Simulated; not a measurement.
**CH₃Cl₃MoO₂: single points with varied inputs**

Aim: run CH₃Cl₃MoO₂ under a spread of inputs, and see what each costs and gives.

The runs use an electronic-structure code, Gaussian basis; the settings change from run to run.

### Step 1. The geometry

The structure was relaxed beforehand with PBE0-D4 in a triple-zeta def2 set. Mo takes a core potential in def2 sets; no spin-orbit term is included.

SMILES `C[O][Mo](=[O])([Cl])([Cl])[Cl]`, 10 atoms, charge 0, spin multiplicity 1.

Atoms are counted from 1 here; the program's logs count them from 0.

Bond lengths: C1–O2 1.396 Å, C1–H8 1.096 Å, C1–H9 1.096 Å, C1–H10 1.091 Å, O2–Mo3 1.834 Å, Mo3–O4 1.644 Å, Mo3–Cl5 2.290 Å, Mo3–Cl6 2.299 Å, Mo3–Cl7 2.299 Å. Angles: O2–C1–H8 109.3°, O2–C1–H9 109.3°, O2–C1–H10 108.8°, H8–C1–H9 109.2°, H8–C1–H10 110.1°, H9–C1–H10 110.1°, C1–O2–Mo3 136.1°, O2–Mo3–O4 101.4°, O2–Mo3–Cl5 157.8°, O2–Mo3–Cl6 86.2°, O2–Mo3–Cl7 86.2°, O4–Mo3–Cl5 100.9°, O4–Mo3–Cl6 110.6°, O4–Mo3–Cl7 110.6°, Cl5–Mo3–Cl6 86.0°, Cl5–Mo3–Cl7 86.0°, Cl6–Mo3–Cl7 138.7°.

### Step 2. B97/x2c-TZVPPall

This run has unrestricted orbitals.

Input file in.yaml:

```yaml
crystal:
  periodic: [false, false, false]
  atoms:
    - {symbol: C, position_ang: [0.532196, -1.590483, 0.370886]}
    - {symbol: O, position_ang: [-0.415883, -0.722812, -0.174033]}
    - {symbol: Mo, position_ang: [-0.583851, 1.092656, -0.374962]}
    - {symbol: O, position_ang: [-2.037143, 1.201045, -1.135316]}
    - {symbol: Cl, position_ang: [-0.012960, 3.304348, -0.217939]}
    - {symbol: Cl, position_ang: [-0.855230, 1.167374, 1.906959]}
    - {symbol: Cl, position_ang: [1.121818, 0.927993, -1.907909]}
    - {symbol: H, position_ang: [1.486426, -1.458908, -0.152689]}
    - {symbol: H, position_ang: [0.669164, -1.356771, 1.433213]}
    - {symbol: H, position_ang: [0.178663, -2.615542, 0.254690]}
basis:
  gaussian: {orbitals: x2c-TZVPPall}
magnetization: {spin_polarized: true, initial_magnetization: 0}
hamiltonian: {xc: {name: B97}}
```

The run is started by

```bash
dft run in.yaml --threads 2 --pin off --events-out ev --progress --plain --max-ram 31744MiB --backend cuda --devices 0, --max-vram 18GiB
```

Output:

```text
Functional definition: B97
  name "B97"
  cite "Becke, J. Chem. Phys. 107, 8554 (1997) doi:10.1063/1.475007"
  parameter cx = 0.1943
  parameter cx0 = 0.8094
  parameter cx1 = 0.5073
  parameter cx2 = 0.7481
  parameter css0 = 0.1737
  parameter css1 = 2.3487
  parameter css2 = -2.4868
  parameter cos0 = 0.9454
  parameter cos1 = 0.7471
  parameter cos2 = -4.5961
  exchange = spin_sum(e_x_unif_s*poly(b97_u_x, cx0, cx1, cx2)) + cx*exact_x
  correlation = spin_sum(e_c_pw_same_spin*poly(b97_u_same, css0, css1, css2))
      + integral(e_c_pw_opposite_spin*poly(b97_u_opposite, cos0, cos1, cos2))
2159 factors; their error is unknown
mean field evaluation 1: about -153016.8026 eV, gradient 6.4e1 eV
mean field evaluation 2: about -152745.6197 eV, gradient 2.7e2 eV
mean field evaluation 4: about -153029.9707 eV, gradient 1.5e1 eV
mean field evaluation 8: about -153030.8267 eV, gradient 6.8e-1 eV
mean field evaluation 16: about -153031.0206 eV, gradient 9.2e-4 eV
mean field -153031.02062500 eV, -5623.7862798173 hartree, gradient 1.0e-5 eV, S^2 0.000000; 0 other end points of the search recorded, 0 dependent functions left out
reference -153031.02066726 eV, -5623.7862813704 hartree; 59, 59 occupied and 281, 281 virtual orbitals, 2159 factors
Total energy: -153031.02066726 eV, -5623.7862813704 hartree
Relativity: scalar
```

Run time: 3.7 s. Hardware: 1 × H100 (card shared with other runs) with 2 threads of AMD EPYC 7R13, shared host; peak host memory 1.1 GiB.

⟨S²⟩ 0.000.

### Step 3. revPBE/def2-SVP

Set apart from the defaults: charge -1, multiplicity 2, restricted open-shell orbitals.

in.yaml: that of step 2 with these lines changed.

```diff
@@ -14,4 +14,5 @@
 basis:
-  gaussian: {orbitals: x2c-TZVPPall}
-magnetization: {spin_polarized: true, initial_magnetization: 0}
-hamiltonian: {xc: {name: B97}}
+  gaussian: {orbitals: def2-SVP}
+total_charge: -1
+magnetization: {spin_polarized: false, initial_magnetization: 1}
+hamiltonian: {xc: {name: revPBE}}
```

The run is started by

```bash
dft run in.yaml --threads 2 --pin off --events-out ev --progress --plain --max-ram 31744MiB --backend cpu
```

Output:

```text
Functional definition: revPBE
  name "revPBE"
  cite "Zhang & Yang, Phys. Rev. Lett. 80, 890 (1998) doi:10.1103/PhysRevLett.80.890"
  cite "Perdew, Burke & Ernzerhof, Phys. Rev. Lett. 77, 3865 (1996) doi:10.1103/PhysRevLett.77.3865"
  parameter kappa = 1.245
  parameter beta = 0.06672455060314922
  exchange = pbe_x(kappa = kappa, mu = beta*pi^2/3)
  correlation = pbe_c(beta = beta)
1506 factors; their error is unknown
mean field evaluation 1: about -44581.4717 eV, gradient 6.2e1 eV
mean field evaluation 2: about -44401.0154 eV, gradient 2.8e2 eV
mean field evaluation 4: about -44587.7133 eV, gradient 2.6e1 eV
mean field evaluation 8: about -44589.0997 eV, gradient 1.1e0 eV
mean field evaluation 16: about -44589.0287 eV, gradient 1.3e-3 eV
mean field evaluation 32: about -44418.0956 eV, gradient 1.6e2 eV
mean field -44589.02868219 eV, -1638.6165805415 hartree, gradient 7.1e-5 eV, S^2 0.750000; 2 other end points of the search recorded, 0 dependent functions left out
reference -44589.02876481 eV, -1638.6165835775 hartree; 46, 45 occupied and 96, 97 virtual orbitals, 1506 factors
Total energy: -44589.02876481 eV, -1638.6165835775 hartree
```

Run time: 8.5 s. Hardware: 2 threads of AMD EPYC 7R13, shared host; peak memory 0.32 GiB.

### Step 4. CAM-B3LYP/def2-SVPD

Set apart from the defaults: charge -1, multiplicity 2, finite nuclei.

in.yaml: that of step 3 with these lines changed.

```diff
@@ -14,5 +14,6 @@
 basis:
-  gaussian: {orbitals: def2-SVP}
+  gaussian: {orbitals: def2-SVPD, nuclear_model: gaussian}
 total_charge: -1
-magnetization: {spin_polarized: false, initial_magnetization: 1}
-hamiltonian: {xc: {name: revPBE}}
+magnetization: {spin_polarized: true, initial_magnetization: 1}
+hamiltonian: {xc: {name: CAM-B3LYP}}
+output: {forces: true}
```

Same command.

Output:

```text
Functional definition: CAM-B3LYP
  name "CAM-B3LYP"
  cite "Yanai, Tew & Handy, Chem. Phys. Lett. 393, 51 (2004) doi:10.1016/j.cplett.2004.06.011"
  cite "Iikura, Tsuneda, Yanai & Hirao, J. Chem. Phys. 115, 3540 (2001) doi:10.1063/1.1383587"
  cite "Becke, Phys. Rev. A 38, 3098 (1988) doi:10.1103/PhysRevA.38.3098"
  cite "Lee, Yang & Parr, Phys. Rev. B 37, 785 (1988) doi:10.1103/PhysRevB.37.785"
  cite "Vosko, Wilk & Nusair, Can. J. Phys. 58, 1200 (1980) doi:10.1139/p80-159"
  parameter alpha = 0.19
  parameter beta = 0.46
  parameter omega = 0.33/bohr
  parameter ac = 0.81
  # Exact exchange under (alpha + beta erf(omega r))/r, Becke's under what is left of 1/r.
  exchange = (1 - alpha - beta)*b88_x + beta*b88_x_sr(omega) + alpha*exact_x + beta*exact_x_lr(omega)
  correlation = (1 - ac)*vwn5_c + ac*lyp_c
1944 factors; integrals over basis functions are off by at most 1.0e-3 eV
645 factors; integrals over basis functions are off by at most 3.6e-5 eV
mean field evaluation 1: about -44585.3870 eV, gradient 4.9e1 eV
mean field evaluation 2: about -44497.8985 eV, gradient 1.6e2 eV
mean field evaluation 4: about -44594.2731 eV, gradient 1.2e1 eV
mean field evaluation 8: about -44594.8957 eV, gradient 5.8e-1 eV
mean field evaluation 16: about -44594.8980 eV, gradient 4.7e-3 eV
mean field -44594.89802859 eV, -1638.8322750433 hartree, gradient 6.9e-5 eV, S^2 0.754523; 0 other end points of the search recorded, 0 dependent functions left out
the calculation of the forces begins
reference -44594.89817138 eV, -1638.8322802907 hartree; 46, 45 occupied and 159, 160 virtual orbitals, 1944 factors
Total energy: -44594.89817138 eV, -1638.8322802907 hartree
Atom 0 at     0.532196    -1.590483     0.370886 Å, force    -0.450777     0.685476    -0.280835 eV/Å
Atom 1 at    -0.415883    -0.722812    -0.174033 Å, force     0.685735    -2.987656     0.545334 eV/Å
Atom 2 at    -0.583851     1.092656    -0.374962 Å, force    -1.265388     1.370141    -0.743571 eV/Å
Atom 3 at    -2.037143     1.201045    -1.135316 Å, force    -0.871476     0.092928    -0.456664 eV/Å
Atom 4 at    -0.012960     3.304348    -0.217939 Å, force     0.571531     1.831828     0.181556 eV/Å
Atom 5 at    -0.855230     1.167374     1.906959 Å, force    -0.165806    -0.111822     1.524644 eV/Å
Atom 6 at     1.121818     0.927993    -1.907909 Å, force     1.140602    -0.270082    -0.995367 eV/Å
Atom 7 at     1.486426    -1.458908    -0.152689 Å, force     0.279031    -0.130856    -0.075492 eV/Å
Atom 8 at     0.669164    -1.356771     1.433213 Å, force     0.092287    -0.106778     0.284076 eV/Å
Atom 9 at     0.178663    -2.615542     0.254690 Å, force    -0.015739    -0.373179     0.016319 eV/Å
Dipole moment:     0.146094    -0.640825     0.115743 e Å
```

Wall time 22 s (2 threads of AMD EPYC 7R13, shared host); peak memory 1.4 GiB.

Largest force 3.113 eV/Å, ⟨S²⟩ 0.755.

### Step 5. B3LYP5/STO-3G

Options: the search for lower states set to light.

in.yaml: that of step 4 with these lines changed.

```diff
@@ -14,6 +14,5 @@
 basis:
-  gaussian: {orbitals: def2-SVPD, nuclear_model: gaussian}
-total_charge: -1
-magnetization: {spin_polarized: true, initial_magnetization: 1}
-hamiltonian: {xc: {name: CAM-B3LYP}}
+  gaussian: {orbitals: STO-3G}
+hamiltonian: {xc: {name: B3LYP5}}
+scf: {lower_state_search: light}
 output: {forces: true}
```

The command is unchanged.

Output, cut to the lines that bear on the results:

```text
Functional definition: B3LYP5
  name "B3LYP5"
  cite "Stephens, Devlin, Chabalowski & Frisch, J. Phys. Chem. 98, 11623 (1994) doi:10.1021/j100096a001"
  cite "Becke, Phys. Rev. A 38, 3098 (1988) doi:10.1103/PhysRevA.38.3098"
  cite "Lee, Yang & Parr, Phys. Rev. B 37, 785 (1988) doi:10.1103/PhysRevB.37.785"
  cite "Vosko, Wilk & Nusair, Can. J. Phys. 58, 1200 (1980) doi:10.1139/p80-159"
[...]
904 factors; integrals over basis functions are off by at most 2.6e-4 eV
[...]
mean field -149418.39451988 eV, -5491.0247191802 hartree, gradient 3.3e-5 eV, S^2 0.000000; 0 other end points of the search recorded, 0 dependent functions left out
[...]
reference -149418.39474579 eV, -5491.0247274824 hartree; 59, 59 occupied and 13, 13 virtual orbitals, 904 factors
Total energy: -149418.39474579 eV, -5491.0247274824 hartree
Atom 0 at     0.532196    -1.590483     0.370886 Å, force     1.112741    -0.681066     0.616359 eV/Å
Atom 1 at    -0.415883    -0.722812    -0.174033 Å, force    -2.110522     2.805076    -1.267693 eV/Å
Atom 2 at    -0.583851     1.092656    -0.374962 Å, force     0.162810    -1.125958     0.154154 eV/Å
Atom 3 at    -2.037143     1.201045    -1.135316 Å, force     0.229447    -0.090197     0.125894 eV/Å
Atom 4 at    -0.012960     3.304348    -0.217939 Å, force    -0.035002     0.120746    -0.025666 eV/Å
Atom 5 at    -0.855230     1.167374     1.906959 Å, force    -0.079410    -0.055301     0.019063 eV/Å
Atom 6 at     1.121818     0.927993    -1.907909 Å, force    -0.032562    -0.061592    -0.069906 eV/Å
Atom 7 at     1.486426    -1.458908    -0.152689 Å, force     0.709592    -0.062621    -0.285166 eV/Å
Atom 8 at     0.669164    -1.356771     1.433213 Å, force     0.176926     0.003937     0.747039 eV/Å
Atom 9 at     0.178663    -2.615542     0.254690 Å, force    -0.134019    -0.853024    -0.014077 eV/Å
Dipole moment:    -0.098982    -0.924395     0.006434 e Å
```

It took 2.8 s on 2 threads of AMD EPYC 7R13, shared host; peak memory 0.25 GiB.

Largest force 3.732 eV/Å, dipole 4.47 D.

(Continued in part 2 of 2.)
